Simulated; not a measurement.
Crystal: Cr3As.

```xyz
4
Lattice="-1.7357 1.7357 4.0907 1.7357 -1.7357 4.0907 1.7357 1.7357 -4.0907" Properties=species:S:1:pos:R:3 pbc="T T T"
As    0.0000    0.0000    0.0000
Cr    0.0000    0.0000    4.0907
Cr    1.7357    0.0000    2.0453
Cr    0.0000    1.7357    2.0453
```

The cell comes from a database or a generator and needn't be the stable form of this composition.

Alike in all runs: program unnamed; functional PBEsol; potentials or basis built-in PAW; cutoff 420 eV (not typed: the program's choice for these potentials); k mesh 9 × 9 × 9; occupations fermi-dirac, width 0.05 eV.

Starts and where they ended:

```csv
start,free energy over the lowest (meV/atom),net moment (μB),site or absolute moments (μB),gap
"collinear spin, program default start; fixed moment 0",0.0,0.00,-,-
"collinear spin, ferromagnetic start of up to 6 μB; fixed moment 18",5276.5,18.00,"As +1.04; Cr +4.22, +4.30",-
"collinear spin, ferromagnetic start of up to 0.73 μB; fixed moment 2.2",21.5,2.20,"As -0.01; Cr +1.40, +0.30",-
"collinear spin, ferromagnetic start of up to 3.73 μB; fixed moment 11.2",1263.2,11.20,"As +0.03; Cr +3.10, +3.22",-
"collinear spin, ferromagnetic start of up to 4.5 μB; fixed moment 13.5",2005.3,13.50,"As +0.11; Cr +3.53, +3.74",-
"collinear spin, ferromagnetic start of up to 2.27 μB; fixed moment 6.8",440.3,6.80,"As -0.01; Cr +1.97, +2.04",-
"collinear spin, ferromagnetic start of up to 1.5 μB; fixed moment 4.5",185.7,4.50,"As -0.01; Cr +1.55, +1.25",-
"collinear spin, ferromagnetic start of up to 3 μB; fixed moment 9",806.2,9.00,"As +0.00; Cr +2.57, +2.63",-
```

All polarised runs hold their moment fixed, so the table maps the energy against it. A still lower state may exist.

Caveats: the total moment is fixed, so each spin has its own Fermi level.

Cost: 8 timed runs behind this (PBEsol single point; inputs of 4 atoms) took 2.9 to 6.2 s of wall time each (median 5.2 s), on 2 threads of AMD EPYC 9R45 (Zen 5). Launch command: `dft run input.yaml --threads 2 --pin off --max-ram 5632MiB --backend cpu --events-out ev --progress --plain --runs-dir out`. The hosts were shared with other jobs. The program was a development build.
